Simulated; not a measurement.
# Sn4As3: one candidate structure, part 4 of 4

Aim: relax Sn4As3 from this start, structure reported for this formula (R-3m, No. 166), and see where it ends.

DFT PBE, scalar-relativistic, plane waves, PAW. Earlier steps stand in the parts before.

## Step 5: Variant: ecutwfc 800 eV, xc rpbe, lower_state_search light

Contents of input.yaml:

```yaml
crystal:
  lattice:
    - [2.0732570771, 1.1969955315, 12.283917768]
    - [-2.0732570771, 1.1969955315, 12.283917768]
    - [0.0, -2.3939910631, 12.283917768]
  atoms:
    - { symbol: Sn, position: [0.8649493918, 0.8649493918, 0.8649493918] }
    - { symbol: Sn, position: [0.1350506082, 0.1350506082, 0.1350506082] }
    - { symbol: Sn, position: [0.71081632, 0.71081632, 0.71081632] }
    - { symbol: Sn, position: [0.28918368, 0.28918368, 0.28918368] }
    - { symbol: As, position: [0.0, 0.0, 0.0] }
    - { symbol: As, position: [0.5703831884, 0.5703831884, 0.5703831884] }
    - { symbol: As, position: [0.4296168116, 0.4296168116, 0.4296168116] }
basis:
  ecutwfc: "800 eV"
kpoints:
  mp_grid: { grid: [12, 12, 12] }
hamiltonian:
  xc: rpbe
scf:
  occupations: { method: gaussian, width: 0.1 }
  lower_state_search: light
output:
  forces: true
  eigenvalues: true
  stress: true
```

Launch:

```sh
$ dft run input.yaml --threads 1 --pin off --max-ram 2560MiB --backend cpu --events-out ev --progress --plain --runs-dir out
```

The program printed (excerpt; [...] marks lines left out):

```text
Warning: RAYON_NUM_THREADS=1 ignored (pool sized by the plan → 1); use --threads N
[...]
Pseudopotentials: kind: paw
Pseudopotential: Sn, paw, valence charge 14, recommended cutoff 420 eV (normal), Sn.paw
Pseudopotential: As, paw, valence charge 15, recommended cutoff 420 eV (normal), As.paw
Functional definition: RPBE
[...]
Crystal: 7 atoms, lattice volume = 182.908 Å³
[...]
  atom   4  Sn    -0.00000000     0.00000000    -0.01268773
  atom   5  As    -0.00000000    -0.00000000     0.00000000
  atom   6  As     0.00000000    -0.00000000     0.01575988
  atom   7  As    -0.00000000     0.00000000    -0.01575988
[...]
--- Stress (GPa, compression-positive) ---
        1.500505       0.000000      -0.000000
        0.000000       1.500505      -0.000000
       -0.000000      -0.000000       1.504997
  P = ⅓ Tr σ = 1.5020 GPa (15.020 kbar)
--- Band table (eV; the first three rows and the last of 189) ---
[...]
```

Wall time 4.5 min (1 thread of Intel Xeon Platinum 8375C at 2.90GHz (Ice Lake), shared host); peak memory 2.5 GiB.

```csv
run,ending,energy change,pressure (GPa),gap (eV),force (eV/Å),cycles,time
step 4,converged,-,0.0,0.00,0.00,-,9.4 min
variant,converged,not comparable,1.5,0.00,0.03,8,4.5 min
```

Total energies don't compare across a change of functional; the pressure goes from 0.0 to 1.5 GPa and the largest force goes from 0.00 to 0.03 eV/Å. 

## Step 6: Results

This closing draws on all 4 parts. Changes of volume or cell count from the first structure of part 1.

Formation energies count from the elements, computed with the same settings in runs not shown here.

| quantity | value |
| --- | --- |
| cell (conventional) | a = 4.147 Å, b = 4.147 Å, c = 36.852 Å, α = 90.00°, β = 90.00°, γ = 120.00° |
| space group | R-3m (No. 166) |
| volume | 26.13 Å³/atom |
| gap on the mesh | none (metal) |
| formation energy from the elements | -0.074 eV/atom |

**Reading.** The space group stayed R-3m, and from the first guess the volume went from 24.76 to 26.13 Å³/atom. With -0.07 eV/atom it lies under the elements, which doesn't yet make it stable against other compounds of them.
